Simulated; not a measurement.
# TiO: relaxation and properties, part 4 of 4

The task, for TiO: find the equilibrium cell and see whether it has a gap, which orbitals make up the states near it and how charge is shared.

DFT PBE, scalar-relativistic, plane waves, PAW.

### 5 Bands, states and charges

input.yaml

```yaml
crystal:
  lattice:
    - [4.6634488402, -2.0829389628, 0.0082386766]
    - [4.6634488402, 2.0829389628, 0.0082386766]
    - [-1.7512156286, 0.0, 5.5751034241]
  atoms:
    - { symbol: Ti, position: [0.0, 0.0, 0.5] }
    - { symbol: Ti, position: [0.3378476775, 0.3378476775, 0.1733099063] }
    - { symbol: Ti, position: [0.6621523225, 0.6621523225, 0.8266900937] }
    - { symbol: Ti, position: [0.3510023972, 0.3510023972, 0.674792186] }
    - { symbol: Ti, position: [0.6489976028, 0.6489976028, 0.325207814] }
    - { symbol: O, position: [0.1714230887, 0.1714230887, 0.3441454398] }
    - { symbol: O, position: [0.8285769113, 0.8285769113, 0.6558545602] }
    - { symbol: O, position: [0.1726524162, 0.1726524162, 0.8314850214] }
    - { symbol: O, position: [0.8273475838, 0.8273475838, 0.1685149786] }
    - { symbol: O, position: [0.5, 0.5, 0.0] }
basis:
  ecutwfc: 420
kpoints:
  mp_grid: { grid: [10, 10, 6] }
  band_path:
    path:
      - [[0.0, 0.0, 0.0], [-0.30473473, 0.30473473, 0.0]]
      - [[-0.69526527, -0.30473473, 0.0], [-0.5, -0.5, 0.0], [0.0, 0.0, 0.0], [-0.5, -0.5, 0.5], [-0.72129791, -0.27870209, 0.5]]
      - [[-0.27870209, 0.27870209, 0.5], [0.0, 0.0, 0.5], [0.0, 0.0, 0.0]]
      - [[-0.5, 0.0, 0.5], [0.0, 0.0, 0.0], [-0.5, 0.0, 0.0]]
    npoints: 14
hamiltonian:
  xc: pbe
scf:
  occupations: { method: gaussian, width: 0.1 }
  n_extra_bands: 25
output:
  forces: true
  stress: true
  eigenvalues: true
  populations: true
  dos: { projected: true, de: 0.02, nscf_kmesh: { grid: [15, 15, 9] } }
  bader: true
  write_density: true
  write_potential: true
  elf: true
  volumetric_format: npy
```

On the command line:

```sh
$ dft run input.yaml --threads 2 --pin off --max-ram 5120MiB --backend cpu --events-out ev --progress --plain --runs-dir out
```

The log of the run:

```text
Warning: RAYON_NUM_THREADS=2 ignored (pool sized by the plan → 2); use --threads N
scf.n_extra_bands = 25 over 45 filled bands (N_el = 90.0): the run solves 70 bands
Engine: dft, x86_64-unknown-linux-gnu
Pseudopotentials: kind: paw
Pseudopotential: Ti, paw, valence charge 12, recommended cutoff 420 eV (normal), Ti.paw
Pseudopotential: O, paw, valence charge 6, recommended cutoff 420 eV (normal), O.paw
Functional definition: PBE
  parameter kappa = 0.804
  parameter beta = 0.06672455060314922
  exchange = pbe_x(kappa = kappa, mu = beta*pi^2/3)
  correlation = pbe_c(beta = beta)
Crystal: 10 atoms, lattice volume = 108.370 Å³
Basis set: ecut = 420 eV, 2093 PW (Γ), exchange–correlation on 72×72×80 points (8 copies of the dense FFT grid, shifted against one another)
Bands: 70, of which v1, the nominal top of the filled ones, is band 45 counted from 1 (44 counted from 0)
Symmetry: 4 space group operations
Space group: C2/m (ITA 12), of the structure as read, at distance tolerance 4.8e-5 Å
k-points: 172 of 600
Non-local potential: Ti, projectors of the file, l = 0: 3, l = 1: 2, l = 2: 3, l = 3: 1
Non-local potential: O, projectors of the file, l = 0: 2, l = 1: 2, l = 2: 1
PAW form: soft (Blöchl's): semilocal exchange-correlation on the pseudo side does not see the compensation charge
PAW one-centre angular grid: Ti, 590 points (default); XC on 64 Gauss nodes
PAW one-centre angular grid: O, 110 points (default); XC on 64 Gauss nodes
Initial density: superposition of atomic densities (neutral atoms: chi_scale 0, normalization atom), corrected by the library's trained network
Initial wavefunctions: pseudopotential atomic-orbital guess
Functional: x = pbe(κ = 0.804, μ = 0.2195149727645171), c = pbe(β = 0.06672455060314922)
SCF iter   1: F=—  HF=-15348.392322 eV  |F-HF|=—  |Δ(HF+E_count)|=         —  Δρ=1.71e-2  dr2=6.69e-1  ethr=1.77e-3  ⟨swp⟩=5.3  Hψ=46774  notcnv=0  defer=394
preconditioner: auto → LDOS  [metal: Δε(μ)=0.010 eV  Ē_g=11.239 eV  σ=0.100 eV  W_gap=0.05  n_scr=36 (ndim 8)  ℏωp=25.2 eV  f_vac=0.022  D(μ)=3.31/eV (n_scr^D=24)  β→1.0]
SCF iter   2: F=—  HF=-15348.476027 eV  |F-HF|=—  |Δ(HF+E_count)|=   8.37e-2  Δρ=2.52e-2  dr2=1.47e0  ethr=7.44e-4  ⟨swp⟩=2.0  Hψ=15985  notcnv=0  defer=2981
SCF iter   3: F=—  HF=-15348.342565 eV  |F-HF|=—  |Δ(HF+E_count)|=   1.33e-1  Δρ=7.09e-3  dr2=1.09e-1  ethr=7.44e-4  ⟨swp⟩=2.2  Hψ=11944  notcnv=0  defer=2964
SCF iter   4: F=—  HF=-15348.333553 eV  |F-HF|=—  |Δ(HF+E_count)|=   9.01e-3  Δρ=1.87e-3  dr2=5.84e-3  ethr=1.22e-4  ⟨swp⟩=1.4  Hψ=13014  notcnv=0  defer=1551
SCF iter   5: F=—  HF=-15348.333004 eV  |F-HF|=—  |Δ(HF+E_count)|=   5.48e-4  Δρ=4.97e-4  dr2=4.06e-4  ethr=6.49e-6  ⟨swp⟩=1.8  Hψ=10989  notcnv=0  defer=1138
SCF iter   6: F=—  HF=-15348.332969 eV  |F-HF|=—  |Δ(HF+E_count)|=   3.46e-5  Δρ=1.32e-4  dr2=2.19e-5  ethr=4.51e-7  ⟨swp⟩=2.0  Hψ=13635  notcnv=0  defer=1138
SCF iter   7: F=—  HF=-15348.332827 eV  |F-HF|=—  |Δ(HF+E_count)|=   1.42e-4  Δρ=3.64e-5  dr2=1.97e-6  ethr=2.43e-8  ⟨swp⟩=2.0  Hψ=13170  notcnv=0  defer=1036
SCF iter   8: F=-15348.332827 eV  HF=-15348.332827 eV  |F-HF|=3.39e-8  |Δ(HF+E_count)|=   1.77e-7  Δρ=6.73e-6  dr2=5.28e-8  ethr=1.11e-10  ⟨swp⟩=13.1  Hψ=78568  notcnv=0
SCF 1 converged in 8 iterations: F = -15348.332827 eV  dr2 = 5.28e-8
NSCF: frozen V_eff on 130 k-points
NSCF: frozen V_eff on 544 k-points
SCF converged after 8 iterations
Free energy (F): -15348.332827 eV
Harris-Foulkes:  -15348.332827 eV  (|F-HF|=3.39e-8)
Internal energy: -15348.315516 eV  (E = F + TS)
E sigma→0 (E₀):  -15348.324171 eV
Entropy (-TS):   -0.017311 eV (-1.731 meV/atom)
Fermi energy:    14.607605 eV
--- Per-component energies (eV) ---
  E_band       = -685.953262
  E_kinetic    = 2251.213562
  E_local      = -5412.887178  (includes V_loc(G=0)·N_el)
  E_nonlocal   = 277.216477
  E_hartree    = 2159.642448
  E_xc         = -862.285812
  E_vxc        = -1089.069330  (∫ρ·V_xc dr)
  E_paw        = -6028.154811  (= ΣΔE_a)
  E_vpaw       = -1031.721708  (= ΣTr[D̂ρ^β])
  E_aug_tail   = 0.012759  (compensation charges beyond the density's cutoff)
  E_ewald      = -7733.072960
  E_smearing   = -0.017311  (= −TS)
  E_closure    = -0.000000  (closes the sum)
  Σ components = -15348.332827   (vs F -15348.332827, Δ=0.00e0)
--- Forces (eV/Å), atoms counted from 1 ---
  atom   1  Ti     0.00000000     0.00000000     0.00000000
  atom   2  Ti     0.00013610     0.00000000    -0.00328490
  atom   3  Ti    -0.00013610     0.00000000     0.00328490
  atom   4  Ti     0.00177940     0.00000000     0.00473676
  atom   5  Ti    -0.00177940     0.00000000    -0.00473676
  atom   6  O      0.00136315     0.00000000    -0.00033916
  atom   7  O     -0.00136315     0.00000000     0.00033916
  atom   8  O     -0.00223138     0.00000000     0.00136621
  atom   9  O      0.00223138     0.00000000    -0.00136621
  atom  10  O      0.00000000     0.00000000     0.00000000
  max |Σ_I F_I| component: 8.67e-19 eV/Å
--- Stress (GPa, compression-positive) ---
        0.010919       0.000000      -0.007256
        0.000000       0.026333       0.000000
       -0.007254       0.000000       0.016504
  P = ⅓ Tr σ = 0.0179 GPa (0.179 kbar)
--- Band table (eV; the first three rows and the last of 172) ---
  k-point 0: bands = ["-43.1681", "-43.1116", "-43.0219", "-43.0213", "-42.4965", "-19.8671", "-19.6881", "-19.6437", "-19.5231", "-19.5065", "-19.4893", "-19.4542", "-19.4137", "-19.3548", "-19.2313", "-19.1531", "-18.9708", "-18.9639", "-18.8841", "-18.3622", "-6.6107", "-5.8514", "-5.7617", "-5.6590", "-5.1780", "7.0462", "7.2644", "7.3319", "7.4476", "7.4493", "7.7868", "8.1131", "8.5953", "8.6405", "8.8124", "8.9416", "9.3315", "9.7755", "9.9681", "10.0615", "11.6503", "12.5449", "13.8629", "14.1351", "14.1353", "14.4670", "14.9971", "15.3079", "15.3902", "15.5081", "15.7926", "16.0674", "16.2586", "16.3211", "16.4903", "16.7732", "16.8120", "16.9769", "17.0678", "17.2602", "17.5174", "17.7244", "17.7687", "17.8076", "18.0565", "18.8603", "21.7159", "21.8394", "22.8042", "23.6543"]
  k-point 1: bands = ["-43.1646", "-43.1143", "-43.0265", "-43.0176", "-42.4965", "-19.8443", "-19.6738", "-19.6400", "-19.5345", "-19.5239", "-19.4765", "-19.4532", "-19.3987", "-19.3717", "-19.2276", "-19.1603", "-18.9858", "-18.9756", "-18.8820", "-18.3624", "-6.5579", "-5.8765", "-5.7584", "-5.6705", "-5.2007", "7.1318", "7.3003", "7.3747", "7.4693", "7.5607", "7.8085", "8.1298", "8.4028", "8.7135", "8.7819", "8.9989", "9.2029", "9.7520", "9.8141", "9.8980", "11.7923", "12.7059", "13.8506", "14.1472", "14.1596", "14.5378", "15.0584", "15.2286", "15.3122", "15.4062", "15.8473", "16.1237", "16.1810", "16.3681", "16.3721", "16.6974", "16.7397", "17.0625", "17.1300", "17.2227", "17.3539", "17.5386", "17.8636", "17.9891", "18.2777", "18.7869", "20.9415", "22.5356", "22.7036", "23.6629"]
  k-point 2: bands = ["-43.1556", "-43.1218", "-43.0302", "-43.0156", "-42.4964", "-19.7850", "-19.6603", "-19.6308", "-19.5466", "-19.5405", "-19.4647", "-19.4512", "-19.4193", "-19.3642", "-19.2196", "-19.1806", "-19.0172", "-18.9974", "-18.8788", "-18.3627", "-6.4222", "-5.9647", "-5.7637", "-5.6730", "-5.2465", "7.3405", "7.3913", "7.4900", "7.5211", "7.7309", "7.9461", "8.1338", "8.2282", "8.4853", "8.7931", "9.0045", "9.2022", "9.3605", "9.6166", "9.7326", "11.9820", "13.0524", "13.9109", "14.1245", "14.1383", "14.7687", "14.9615", "15.0863", "15.2290", "15.4927", "15.8142", "15.9549", "16.1273", "16.3159", "16.5080", "16.5441", "16.6577", "16.8599", "17.1181", "17.1695", "17.4083", "17.5779", "17.7715", "18.3107", "18.5626", "18.7492", "20.0818", "22.4864", "23.2760", "23.6793"]
  k-point 171: bands = ["-43.1415", "-43.1104", "-43.0453", "-43.0247", "-42.4983", "-19.7297", "-19.6378", "-19.6223", "-19.6146", "-19.5827", "-19.4572", "-19.4289", "-19.4113", "-19.2776", "-19.2689", "-19.0981", "-19.0948", "-18.9847", "-18.9565", "-18.3621", "-6.0583", "-6.0547", "-5.9419", "-5.6812", "-5.3082", "6.8721", "7.1197", "7.6400", "7.6570", "7.6954", "7.8559", "8.3991", "8.4370", "8.7723", "9.0747", "9.0971", "9.2825", "9.5035", "9.5416", "9.5544", "11.8530", "13.0471", "13.0989", "13.5484", "13.8025", "14.3583", "14.3698", "15.3400", "15.3540", "16.1810", "16.2629", "16.3793", "16.4360", "16.5295", "16.5629", "16.6676", "16.7490", "16.9936", "17.0086", "17.1938", "17.3146", "17.3470", "17.5763", "17.8921", "18.5016", "19.4589", "20.5360", "20.9746", "22.8375", "23.1205"]
--- Löwdin populations: 10 sites ---
  site symbol       q [e]
     0     Ti     11.3759
     1     Ti     11.1796
     2     Ti     11.1796
     3     Ti     11.2026
     4     Ti     11.2026
     5      O      6.6872
     6      O      6.6872
     7      O      6.6917
     8      O      6.6917
     9      O      6.6558
  spilling = 0.004957 (of n_electrons = 90.000000)
--- Bader charges: 10 sites ---
  site symbol  charge [e]  shift [e]
     0     Ti      1.0395     0.0002
     1     Ti      1.4477     0.0004
     2     Ti      1.4477     0.0004
     3     Ti      1.4095     0.0005
     4     Ti      1.4095     0.0005
     5      O     -1.3712     0.0003
     6      O     -1.3712     0.0003
     7      O     -1.3565     0.0001
     8      O     -1.3565     0.0001
     9      O     -1.2985     0.0012
  estimated error of the sums over rays = 5.3e-4 e
```

Wall time 2.2 min (2 threads of Intel Xeon Platinum 8488C (Sapphire Rapids), shared host); peak memory 2.2 GiB.

Per atom:

```tsv
atom	Löwdin electrons	Bader charge (e)	Bader volume (Å³)
Ti1	11.38	+1.04	11.5
Ti2	11.18	+1.45	9.9
Ti3	11.18	+1.45	9.9
Ti4	11.20	+1.41	9.9
Ti5	11.20	+1.41	9.9
O6	6.69	-1.37	11.2
O7	6.69	-1.37	11.2
O8	6.69	-1.36	11.3
O9	6.69	-1.36	11.3
O10	6.66	-1.30	12.3
```

The Löwdin counts miss 0.45 of the 90 electrons, which the atomic orbitals do not span, so they are no charges.

From bands.tsv, the levels nearest the Fermi level at the path's corners, in eV from the Fermi level:

```tsv
point	band 42	band 43	band 44	band 45	band 46	band 47	band 48	band 49
Γ	-2.06	-0.74	-0.47	-0.47	-0.14	0.39	0.70	0.78
C	-1.56	-0.72	-0.61	-0.48	0.58	0.79	1.06	1.45
C2	-1.56	-0.72	-0.61	-0.48	0.58	0.79	1.06	1.45
Y2	-2.08	-2.04	-1.17	-0.25	0.37	0.39	0.69	0.81
Γ	-2.06	-0.74	-0.47	-0.47	-0.14	0.39	0.70	0.78
M2	-1.56	-1.51	-1.06	-0.81	-0.25	-0.24	0.73	0.75
D	-1.11	-0.63	-0.57	0.22	0.47	0.83	1.01	1.08
D2	-1.11	-0.63	-0.57	0.22	0.47	0.83	1.01	1.08
A	-1.37	-0.61	-0.49	-0.42	-0.01	0.33	0.45	0.75
Γ	-2.06	-0.74	-0.47	-0.47	-0.14	0.39	0.70	0.78
L2	-1.11	-0.67	-0.60	0.33	0.75	1.03	1.11	1.16
Γ	-2.06	-0.74	-0.47	-0.47	-0.14	0.39	0.70	0.78
V2	-0.99	-0.97	-0.56	-0.28	0.63	0.78	0.88	1.55
```

Counts of states by energy window (eV from the Fermi level), total and by projection:

```csv
from,to,total,Ti 3d,O 2p
-8,-7,8.19,1.35,6.04
-7,-6,10.61,1.97,8.24
-6,-5,7.49,0.90,6.36
-5,-4,2.49,0.22,2.22
-4,-3,0.00,0.00,0.00
-3,-2,1.30,0.76,0.11
-2,-1,3.78,3.24,0.17
-1,0,4.90,4.38,0.32
0,1,6.79,6.03,0.60
1,2,11.83,10.76,0.86
2,3,11.89,10.44,0.78
3,4,7.78,5.86,1.16
4,5,3.18,1.81,0.63
5,6,1.60,0.34,0.22
```

Below -8 eV lie 51 or so more states.

The maps below are laid out on this run's own conventional cell (a, b, c = 9.327, 4.166, 5.844 Å).

Density in a lattice plane of the grid's cell (edges 9.33 and 5.84 Å, at 0.000 of the third edge), which holds Ti and O.

Ten even steps from '0' (0.01 e/Å³) to '9' (10.20 e/Å³):
```
000022000002310153000000
000375100000001796000000
000231015620001551012100
000000049920000000047400
541000025300000000133101
971000000000000000000017
510133100000000352000014
000474000000002994000000
000121015510002651013200
000000069710000000157300
000000035101320000022000
000000000004740000000000
```
Columns run along the first of these edges and rows up along the second, over one cell in 24 and 12 even steps from the bottom left corner. Atoms in the plane (fractional): Ti at (0.00, 0.50), Ti at (0.34, 0.17), Ti at (0.66, 0.83), Ti at (0.35, 0.67), Ti at (0.65, 0.33), O at (0.17, 0.34), O at (0.83, 0.66), O at (0.17, 0.83), O at (0.83, 0.17), O at (0.50, 1.00).

ELF in the same plane.

Values, 8 rows by 12 columns:
```
0.01 0.65 0.57 0.79 0.10 0.39 0.75 0.20 0.23 0.47 0.14 0.16
0.03 0.71 0.74 0.31 0.58 0.57 0.23 0.48 0.56 0.18 0.81 0.74
0.46 0.16 0.19 0.26 0.28 0.38 0.40 0.18 0.13 0.79 0.42 0.46
0.00 0.37 0.58 0.29 0.16 0.30 0.54 0.30 0.16 0.29 0.58 0.37
0.46 0.46 0.42 0.79 0.13 0.18 0.40 0.38 0.28 0.26 0.19 0.16
0.03 0.74 0.81 0.18 0.56 0.48 0.23 0.57 0.58 0.31 0.74 0.71
0.01 0.16 0.14 0.47 0.23 0.20 0.75 0.39 0.10 0.79 0.57 0.65
0.00 0.04 0.52 0.16 0.13 0.74 0.21 0.74 0.13 0.16 0.52 0.04
```
Columns run along the first of these edges and rows up along the second, over one cell in 12 and 8 even steps from the bottom left corner. Atoms in the plane (fractional): Ti at (0.00, 0.50), Ti at (0.34, 0.17), Ti at (0.66, 0.83), Ti at (0.35, 0.67), Ti at (0.65, 0.33), O at (0.17, 0.34), O at (0.83, 0.66), O at (0.17, 0.83), O at (0.83, 0.17), O at (0.50, 1.00).

Both are smooth fields of the valence electrons: close to the nuclei they are not physical.

Maxima of ELF outside the ion cores: 0.83 in the shell around O, 0.6 Å from O; 0.58 between the atoms, 1.6 Å from Ti.

### 6 Changing settings: hubbard.sites [{species: Ti, l: d, u_eff: 3.0}], hubbard.double_counting fll

Changes to input.yaml since step 5:

```diff
@@ -20,24 +20,10 @@
   mp_grid: { grid: [10, 10, 6] }
-  band_path:
-    path:
-      - [[0.0, 0.0, 0.0], [-0.30473473, 0.30473473, 0.0]]
-      - [[-0.69526527, -0.30473473, 0.0], [-0.5, -0.5, 0.0], [0.0, 0.0, 0.0], [-0.5, -0.5, 0.5], [-0.72129791, -0.27870209, 0.5]]
-      - [[-0.27870209, 0.27870209, 0.5], [0.0, 0.0, 0.5], [0.0, 0.0, 0.0]]
-      - [[-0.5, 0.0, 0.5], [0.0, 0.0, 0.0], [-0.5, 0.0, 0.0]]
-    npoints: 14
 hamiltonian:
   xc: pbe
+  hubbard: { sites: [{ species: Ti, l: d, u_eff: 3.0 }], double_counting: fll }
 scf:
   occupations: { method: gaussian, width: 0.1 }
-  n_extra_bands: 25
 output:
   forces: true
+  eigenvalues: true
   stress: true
-  eigenvalues: true
-  populations: true
-  dos: { projected: true, de: 0.02, nscf_kmesh: { grid: [15, 15, 9] } }
-  bader: true
-  write_density: true
-  write_potential: true
-  elf: true
-  volumetric_format: npy
```

On the command line:

```sh
$ dft run input.yaml --threads 2 --pin off --max-ram 5120MiB --backend cpu --events-out ev --progress --plain --runs-dir out
```

The log of the run, cut to the lines that bear on the results:

```text
Warning: RAYON_NUM_THREADS=2 ignored (pool sized by the plan → 2); use --threads N
Ti: projections on atomic orbitals take those of the free atom [Ne] 3s2 3p6 3d2 4s2, of charge +0.00 (hamiltonian.pseudopotentials.projection_atoms); the dataset's partial waves leave at most 4.1e-7 of an orbital's norm unspanned inside its sphere
[...]
  atom   5  Ti    -0.62214551     0.00000000     0.01765480
  atom   6  O      0.27120611     0.00000000     0.09939456
  atom   7  O     -0.27120611     0.00000000    -0.09939456
  atom   8  O      0.06486611     0.00000000     0.11022670
[...]
--- Stress (GPa, compression-positive) ---
        5.451580       0.000000       0.296698
        0.000000       3.868896       0.000000
        0.296698       0.000000       3.797881
  P = ⅓ Tr σ = 4.3728 GPa (43.728 kbar)
--- Band table (eV; the first three rows and the last of 172) ---
[...]
Occupation matrices written to <dir>
```

It took 44 s on 2 threads of Intel Xeon Platinum 8488C (Sapphire Rapids), shared host; peak memory 1.7 GiB.

```tsv
run	ending	energy change	pressure (GPa)	gap (eV)	force (eV/Å)	cycles	time
step 5	converged	0	0.0	0.00	0.01	8	2.2 min
variant	converged	+1.43 eV/atom (U changed: no physical gain or loss)	4.4	0.00	0.62	16	44 s
```

Changing the Hubbard U moves the energy by +1.43 eV/atom, and the pressure goes from 0.0 to 4.4 GPa and the largest force goes from 0.01 to 0.62 eV/Å. The U term adds an energy of its own, so the shift says nothing about which run is better.

### 7 Summary of results

The summary covers parts 1 to 4. Changes of volume or cell count from the first structure of part 1.

| quantity | value |
| --- | --- |
| relaxed cell (conventional) | a = 9.327 Å, b = 4.166 Å, c = 5.844 Å, α = 90.00°, β = 107.34°, γ = 90.00° |
| space group (0.01 Å) | C2/m (No. 12) |
| volume | 10.84 Å³/atom |
| formation energy (elements from runs with the same settings, not shown) | -2.51 eV/atom |
| gap | none (metal) |
| states at the Fermi level | 3.12 per eV per cell |
| Bader charges | Ti +1.04 to +1.45, O -1.37 to -1.30 e |
| step 6, run with hubbard.sites [{species: Ti, l: d, u_eff: 3.0}], hubbard.double_counting fll (against step 5) | +1.43 eV/atom; the pressure goes from 0.0 to 4.4 GPa; the largest force goes from 0.01 to 0.62 eV/Å |

What this shows: The volume hardly moved (+0.3 %). There is no gap at this level. Of the projected weight within 0.25 eV of the Fermi level, the largest part is Ti 3d (89 %). Bader charges reach 1.4 e, so charge transfer in this metal is strong. A spin-polarised run here lost its starting moments, which speaks against magnetism, though one start doesn't rule it out.
